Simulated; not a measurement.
# SnSe: from bands to localised orbitals, part 2 of 4

Where do the localised orbitals of SnSe sit, how far are they spread, and how do the settings change that? The runs, in order: PBE, anion s p, 2×4×4; PBE, anion s p, 2×6×6; PBE, anion p, 2×4×4; PBE, all s p, disentangled, 2×4×4; r2SCAN, anion s p, 2×4×4; r2SCAN, anion p, 2×4×4 (level, trial orbitals, Wannier mesh).

Plane waves, PAW; no spin-orbit coupling unless a run is so named.

### 4 PBE, anion p, 2×4×4

The COD entry's cell or inner coordinates are ideal or old and differ from later refinements, so a difference from it is no clean test against experiment.

input.yaml

```yaml
crystal:
  lattice:
    - [11.57949627, 0.0, 0.0]
    - [0.0, 4.127146062, 0.0]
    - [0.0, 0.0, 4.5666931555]
  atoms:
    - { symbol: Sn, position: [0.1187874251, 0.25, 0.112935463] }
    - { symbol: Sn, position: [0.3812125749, 0.75, 0.612935463] }
    - { symbol: Sn, position: [0.6187874251, 0.25, 0.387064537] }
    - { symbol: Sn, position: [0.8812125749, 0.75, 0.887064537] }
    - { symbol: Se, position: [0.3531524639, 0.25, 0.0119862543] }
    - { symbol: Se, position: [0.1468475361, 0.75, 0.5119862543] }
    - { symbol: Se, position: [0.8531524639, 0.25, 0.4880137457] }
    - { symbol: Se, position: [0.6468475361, 0.75, 0.9880137457] }
kpoints:
  mp_grid: { grid: [2, 6, 4] }
  band_path:
    path:
      - [[0.0, 0.0, 0.0], [0.5, 1.888741345827e-34, 9.66553399541e-34], [0.5, 0.5, 2.377217449564e-33], [-1.164326557611e-50, 0.5, 1.410664050023e-33], [0.0, 0.0, 0.0], [-1.332139501875e-50, -1.085672992919e-49, 0.5], [0.5, 1.888741345827e-34, 0.5], [0.5, 0.5, 0.5], [-4.489143195195e-49, 0.5, 0.5], [-1.332139501875e-50, -1.085672992919e-49, 0.5]]
      - [[0.5, 1.888741345827e-34, 9.66553399541e-34], [0.5, 1.888741345827e-34, 0.5]]
      - [[-1.164326557611e-50, 0.5, 1.410664050023e-33], [-4.489143195195e-49, 0.5, 0.5]]
      - [[0.5, 0.5, 2.377217449564e-33], [0.5, 0.5, 0.5]]
    npoints: 10
hamiltonian:
  xc: pbe
scf:
  occupations: { method: fixed }
  n_extra_bands: 6
output:
  forces: false
  stress: false
  eigenvalues: true
  wannier:
    kmesh: [2, 4, 4]
    projections: [{ species: Se, l: p, shell: 4 }]
    minimise: true
    write_hr: true
    conv_tol: 1.0e-08
    max_iter: 3000
```

Started as:

```bash
> dft run input.yaml --threads 4 --pin off --max-ram 5529MiB --backend cpu --events-out ev --progress --plain --runs-dir out
```

Output:

```text
Warning: RAYON_NUM_THREADS=4 ignored (pool sized by the plan → 4); use --threads N
scf.n_extra_bands = 6 over 60 filled bands (N_el = 120.0): the run solves 66 bands
Engine: dft, aarch64-unknown-linux-gnu
Pseudopotentials: kind: paw
Pseudopotential: Sn, paw, valence charge 14, recommended cutoff 420 eV (normal), Sn.paw
Pseudopotential: Se, paw, valence charge 16, recommended cutoff 420 eV (normal), Se.paw
Functional definition: PBE
  parameter kappa = 0.804
  parameter beta = 0.06672455060314922
  exchange = pbe_x(kappa = kappa, mu = beta*pi^2/3)
  correlation = pbe_c(beta = beta)
Crystal: 8 atoms, lattice volume = 218.244 Å³
Basis set: ecut = 420 eV, 4269 PW (Γ)
Bands: 66, of which v1, the nominal top of the filled ones, is band 60 counted from 1 (59 counted from 0)
Symmetry: 8 space group operations
Space group: Pnma (ITA 62), of the structure as read, at distance tolerance 6.0e-5 Å
k-points: 24 of 48
Non-local potential: Sn, projectors of the file, l = 0: 2, l = 1: 2, l = 2: 2, l = 3: 2
Non-local potential: Se, projectors of the file, l = 0: 2, l = 1: 2, l = 2: 3, l = 3: 1
PAW form: soft (Blöchl's): semilocal exchange-correlation on the pseudo side does not see the compensation charge
PAW one-centre angular grid: Sn, 590 points (default); XC on 64 Gauss nodes
PAW one-centre angular grid: Se, 590 points (default); XC on 64 Gauss nodes
Initial density: superposition of atomic densities (neutral atoms: chi_scale 0, normalization atom), corrected by the library's trained network
Initial wavefunctions: pseudopotential atomic-orbital guess
Functional: x = pbe(κ = 0.804, μ = 0.2195149727645171), c = pbe(β = 0.06672455060314922)
SCF iter   1: F=—  HF=-45976.597721 eV  |F-HF|=—  |Δ(HF+E_count)|=         —  Δρ=1.36e-3  dr2=5.66e-3  ethr=1.77e-3  ⟨swp⟩=4.8  Hψ=5185  notcnv=0  defer=80
preconditioner: auto → Resta (q_TF=auto, 2.469 Å⁻¹)  ε∞=3.0  [insulator: Δε(μ)=0.777 eV  Ē_g=15.706 eV  n_scr=56 (ndim 8)  ℏωp=22.5 eV  f_vac=0.002  ε∞_Penn≈3.0]
SCF iter   2: F=—  HF=-45976.594645 eV  |F-HF|=—  |Δ(HF+E_count)|=   3.08e-3  Δρ=6.67e-4  dr2=9.04e-4  ethr=4.71e-6  ⟨swp⟩=2.2  Hψ=3376  notcnv=0  defer=90
SCF iter   3: F=—  HF=-45976.594938 eV  |F-HF|=—  |Δ(HF+E_count)|=   2.93e-4  Δρ=2.75e-4  dr2=1.34e-4  ethr=7.53e-7  ⟨swp⟩=2.0  Hψ=2555  notcnv=0  defer=90
SCF iter   4: F=—  HF=-45976.595036 eV  |F-HF|=—  |Δ(HF+E_count)|=   9.74e-5  Δρ=8.85e-5  dr2=1.60e-5  ethr=1.11e-7  ⟨swp⟩=2.0  Hψ=1925  notcnv=0  defer=57
SCF iter   5: F=—  HF=-45976.595100 eV  |F-HF|=—  |Δ(HF+E_count)|=   6.46e-5  Δρ=1.93e-5  dr2=1.10e-6  ethr=1.33e-8  ⟨swp⟩=2.0  Hψ=2981  notcnv=0  defer=43
SCF iter   6: F=—  HF=-45976.595100 eV  |F-HF|=—  |Δ(HF+E_count)|=   5.32e-7  Δρ=9.73e-6  dr2=1.58e-7  ethr=9.15e-10  ⟨swp⟩=2.0  Hψ=2981  notcnv=0  defer=43
SCF iter   7: F=-45976.595100 eV  HF=-45976.595100 eV  |F-HF|=6.84e-10  |Δ(HF+E_count)|=   2.06e-7  Δρ=2.29e-6  dr2=1.07e-8  ethr=8.33e-11  ⟨swp⟩=9.0  Hψ=5314  notcnv=0
SCF 1 converged in 7 iterations: F = -45976.595100 eV  dr2 = 1.07e-8
NSCF: frozen V_eff on 124 k-points
NSCF: frozen V_eff on 20 k-points
the Wannier pass solved 20 of the 32 points of its mesh, and has the states at the others by symmetry: states obtained by the crystal's operations at points that were solved too leave a residual of 3.64e-13 eV (read by the count's bands and the next), within 1.67e-5 eV
SCF converged after 7 iterations
Free energy (F): -45976.595100 eV
Harris-Foulkes:  -45976.595100 eV  (|F-HF|=6.84e-10)
Internal energy: -45976.595100 eV  (E = F + TS)
E sigma→0 (E₀):  -45976.595100 eV
Fermi energy:    8.515348 eV
--- Per-component energies (eV) ---
  E_band       = -1913.862523
  E_kinetic    = 1216.814820
  E_local      = -13507.347929  (includes V_loc(G=0)·N_el)
  E_nonlocal   = -2513.902420
  E_hartree    = 7099.147655
  E_xc         = -1949.910763
  E_vxc        = -779.253482  (∫ρ·V_xc dr)
  E_paw        = -24180.189563  (= ΣΔE_a)
  E_vpaw       = -528.466642  (= ΣTr[D̂ρ^β])
  E_aug_tail   = -0.002349  (compensation charges beyond the density's cutoff)
  E_ewald      = -12141.204550
  E_smearing   = -0.000000  (= −TS)
  E_closure    = -0.000000  (closes the sum)
  Σ components = -45976.595100   (vs F -45976.595100, Δ=0.00e0)
--- Band table (eV; the first three rows and the last of 24) ---
  k-point 0: bands = ["-38.6696", "-38.6696", "-38.6695", "-38.6695", "-38.6680", "-38.6680", "-38.6678", "-38.6678", "-38.6417", "-38.6416", "-38.6416", "-38.6415", "-38.6380", "-38.6379", "-38.6379", "-38.6378", "-38.6298", "-38.6297", "-38.6296", "-38.6295", "-12.6254", "-12.6122", "-12.6093", "-12.6033", "-12.6030", "-12.5999", "-12.5981", "-12.5953", "-12.5858", "-12.5819", "-12.5809", "-12.5754", "-12.5696", "-12.5695", "-12.5479", "-12.5450", "-12.5397", "-12.5376", "-12.5357", "-12.5282", "-5.0374", "-4.7394", "-4.0061", "-3.5863", "1.4989", "2.4717", "3.1684", "3.7692", "3.9751", "5.3311", "5.4766", "5.5147", "5.6818", "5.9474", "6.5910", "6.8490", "7.1802", "7.6348", "7.9678", "8.3494", "9.4911", "11.4175", "11.5037", "11.5582", "11.8114", "12.1585"]
  k-point 1: bands = ["-38.6696", "-38.6695", "-38.6695", "-38.6695", "-38.6680", "-38.6679", "-38.6678", "-38.6678", "-38.6417", "-38.6416", "-38.6416", "-38.6415", "-38.6380", "-38.6379", "-38.6379", "-38.6378", "-38.6298", "-38.6297", "-38.6296", "-38.6295", "-12.6222", "-12.6107", "-12.6107", "-12.6050", "-12.6036", "-12.6027", "-12.5986", "-12.5964", "-12.5811", "-12.5811", "-12.5764", "-12.5758", "-12.5704", "-12.5676", "-12.5481", "-12.5435", "-12.5419", "-12.5388", "-12.5346", "-12.5294", "-4.8083", "-4.5272", "-4.0238", "-3.6785", "0.9218", "2.0453", "2.1134", "2.9902", "4.1497", "5.7217", "5.8582", "6.2515", "6.4096", "6.6638", "6.7475", "7.2146", "7.4151", "7.6232", "8.2361", "8.4631", "9.8597", "10.0437", "10.9017", "11.0955", "11.4244", "11.8590"]
  k-point 2: bands = ["-38.6696", "-38.6696", "-38.6695", "-38.6695", "-38.6679", "-38.6679", "-38.6679", "-38.6679", "-38.6416", "-38.6416", "-38.6415", "-38.6415", "-38.6380", "-38.6380", "-38.6379", "-38.6379", "-38.6297", "-38.6297", "-38.6296", "-38.6296", "-12.6155", "-12.6155", "-12.6068", "-12.6068", "-12.6060", "-12.6060", "-12.5984", "-12.5984", "-12.5788", "-12.5788", "-12.5735", "-12.5735", "-12.5685", "-12.5685", "-12.5459", "-12.5459", "-12.5410", "-12.5410", "-12.5320", "-12.5320", "-4.3085", "-4.3085", "-4.0450", "-4.0450", "0.8544", "0.8544", "2.0894", "2.0894", "5.1197", "5.1197", "6.5956", "6.5956", "6.8965", "6.8965", "7.2945", "7.2945", "7.8131", "7.8131", "8.5153", "8.5153", "10.0048", "10.0048", "10.4892", "10.4892", "10.6966", "10.6966"]
  k-point 23: bands = ["-38.6696", "-38.6696", "-38.6696", "-38.6696", "-38.6677", "-38.6677", "-38.6677", "-38.6677", "-38.6416", "-38.6416", "-38.6416", "-38.6416", "-38.6380", "-38.6380", "-38.6380", "-38.6380", "-38.6296", "-38.6296", "-38.6296", "-38.6296", "-12.6225", "-12.6225", "-12.6225", "-12.6225", "-12.5928", "-12.5928", "-12.5928", "-12.5928", "-12.5793", "-12.5793", "-12.5793", "-12.5793", "-12.5562", "-12.5562", "-12.5562", "-12.5562", "-12.5321", "-12.5321", "-12.5321", "-12.5321", "-3.7681", "-3.7681", "-3.7681", "-3.7681", "1.9223", "1.9223", "1.9223", "1.9223", "4.2901", "4.2901", "4.2901", "4.2901", "5.0598", "5.0598", "5.0598", "5.0598", "7.2378", "7.2378", "7.2378", "7.2378", "11.1592", "11.1592", "11.1592", "11.1592", "13.2632", "13.2632"]
Wannier search: line search 1 of at most 3000: gauge-dependent spread (as the search counts it) 5.7836052 Å², largest recent change 8.7e-1 Å² and fall left 4.7e-3 Å² against conv_tol 1.0e-8 Å², 0 stops escaped
```

Wall time 24 s (4 threads of Arm Neoverse V1, shared host); peak memory 1.1 GiB.

wannier.win, as written (k points left out):

```
! dft wannier90 interface
! projections by site (counted from 0) and shell: 4 4P, 5 4P, 6 4P, 7 4P
! states of the run's bands (counted from 1): 49-60
! their least projectability: 0.2026
num_bands = 12
num_wann  = 12
num_iter  = 2000
conv_tol = 1e-8
conv_window = 5
guiding_centres = true
write_hr = true

begin unit_cell_cart
Ang
  11.57949627  0.0  0.0
  0.0  4.127146062  0.0
  0.0  0.0  4.5666931555
end unit_cell_cart

begin atoms_frac
Sn  0.1187874251  0.25  0.112935463
Sn  0.3812125749  0.75  0.612935463
Sn  0.6187874251  0.25  0.387064537
Sn  0.8812125749  0.75  0.887064537
Se  0.3531524639  0.25  0.0119862543
Se  0.1468475361  0.75  0.5119862543
Se  0.8531524639  0.25  0.4880137457
Se  0.6468475361  0.75  0.9880137457
end atoms_frac

mp_grid = 2 4 4
```

wannier.win names the bands that the functions span: 49-60 (counted from 1; 60 are filled).

The head of wannier.spreads.toml:

```toml
omega_i_ang2 = 56.054760829437555
omega_d_ang2 = 0.24439822024356397
omega_od_ang2 = 4.6727324287312735
omega_total_ang2 = 60.971891478412395
least_projectability = 0.20263252546155136
b_vectors_match_mmn = true
n_iter = 22
converged = true
rejected_fitted_steps = 0
```

The functions (centres in Å, on-site energies from the top of the filled bands):

| n | x | y | z | spread (Å²) | on-site (eV) | nearest atoms | distance (Å) |
| --- | --- | --- | --- | --- | --- | --- | --- |
| 1 | 4.189 | 1.507 | -0.395 | 5.085 | -2.300 | Se5 | 0.66 |
| 2 | 3.336 | 1.032 | 0.162 | 5.073 | -2.223 | Se5 | 0.76 |
| 3 | 4.189 | 0.556 | -0.395 | 5.085 | -2.300 | Se5 | 0.66 |
| 4 | 1.601 | 3.571 | 1.889 | 5.085 | -2.300 | Se6 | 0.66 |
| 5 | 2.454 | 3.095 | 2.445 | 5.073 | -2.223 | Se6 | 0.76 |
| 6 | 1.601 | 2.620 | 1.889 | 5.085 | -2.300 | Se6 | 0.66 |
| 7 | 9.979 | 0.556 | 2.678 | 5.085 | -2.300 | Se7 | 0.66 |
| 8 | 9.125 | 1.032 | 2.122 | 5.073 | -2.223 | Se7 | 0.76 |
| 9 | 9.979 | 1.507 | 2.678 | 5.085 | -2.300 | Se7 | 0.66 |
| 10 | 7.391 | 2.620 | 4.961 | 5.085 | -2.300 | Se8 | 0.66 |
| 11 | 8.244 | 3.095 | 4.405 | 5.073 | -2.223 | Se8 | 0.76 |
| 12 | 7.391 | 3.571 | 4.961 | 5.085 | -2.300 | Se8 | 0.66 |

The largest hoppings ⟨m, 0|H|n, R⟩, one of each Hermitian pair (signs follow the phases of the functions):

| m | n | R | distance (Å) | t (eV) |
| --- | --- | --- | --- | --- |
| 9 | 7 | 0 1 0 | 3.18 | 0.411 |
| 12 | 10 | 0 1 0 | 3.18 | 0.411 |
| 4 | 6 | 0 1 0 | 3.18 | 0.411 |
| 1 | 3 | 0 1 0 | 3.18 | 0.411 |
| 7 | 7 | 0 1 -1 | 6.16 | -0.406 |
| 9 | 9 | 0 1 1 | 6.16 | -0.406 |
| 10 | 10 | 0 1 -1 | 6.16 | -0.406 |
| 1 | 1 | 0 1 -1 | 6.16 | -0.406 |

Interpolated bands at the corners of the path, eV from the top of the filled bands (the lowest 4 left out):

| point | e5 | e6 | e7 | e8 | e9 | e10 | e11 | e12 |
| --- | --- | --- | --- | --- | --- | --- | --- | --- |
| Γ | -2.96 | -2.69 | -2.05 | -1.79 | -1.46 | -1.00 | -0.67 | -0.29 |
| X | -2.76 | -2.76 | -1.99 | -1.99 | -1.70 | -1.70 | -0.44 | -0.44 |
| S | -2.08 | -2.08 | -2.08 | -2.08 | -1.09 | -1.09 | -1.09 | -1.09 |
| Y | -2.24 | -2.24 | -1.72 | -1.72 | -0.95 | -0.95 | -0.93 | -0.93 |
| Γ | -2.96 | -2.69 | -2.05 | -1.79 | -1.46 | -1.00 | -0.67 | -0.29 |
| Z | -1.74 | -1.74 | -1.34 | -1.34 | -0.82 | -0.82 | -0.12 | -0.12 |
| U | -2.03 | -2.03 | -1.75 | -1.75 | -0.50 | -0.50 | -0.14 | -0.14 |
| R | -3.58 | -3.58 | -3.58 | -3.58 | -1.40 | -1.40 | -1.40 | -1.40 |
| T | -3.50 | -3.50 | -3.03 | -3.03 | -2.11 | -2.11 | -1.30 | -1.30 |
| Z | -1.74 | -1.74 | -1.34 | -1.34 | -0.82 | -0.82 | -0.12 | -0.12 |
| X | -2.76 | -2.76 | -1.99 | -1.99 | -1.70 | -1.70 | -0.44 | -0.44 |
| U | -2.03 | -2.03 | -1.75 | -1.75 | -0.50 | -0.50 | -0.14 | -0.14 |
| Y | -2.24 | -2.24 | -1.72 | -1.72 | -0.95 | -0.95 | -0.93 | -0.93 |
| T | -3.50 | -3.50 | -3.03 | -3.03 | -2.11 | -2.11 | -1.30 | -1.30 |
| S | -2.08 | -2.08 | -2.08 | -2.08 | -1.09 | -1.09 | -1.09 | -1.09 |
| R | -3.58 | -3.58 | -3.58 | -3.58 | -1.40 | -1.40 | -1.40 | -1.40 |

Along the path each interpolated band stays within 0.06, 0.10, 0.13, 0.13, 0.09, 0.09, 0.09, 0.09, 0.20, 0.20, 0.11, 0.11 eV of the nearest computed level, from the lowest band up.

The least projectability is 0.20: some state is hardly reached by the trial orbitals.

(Continued in part 3 of 4.)
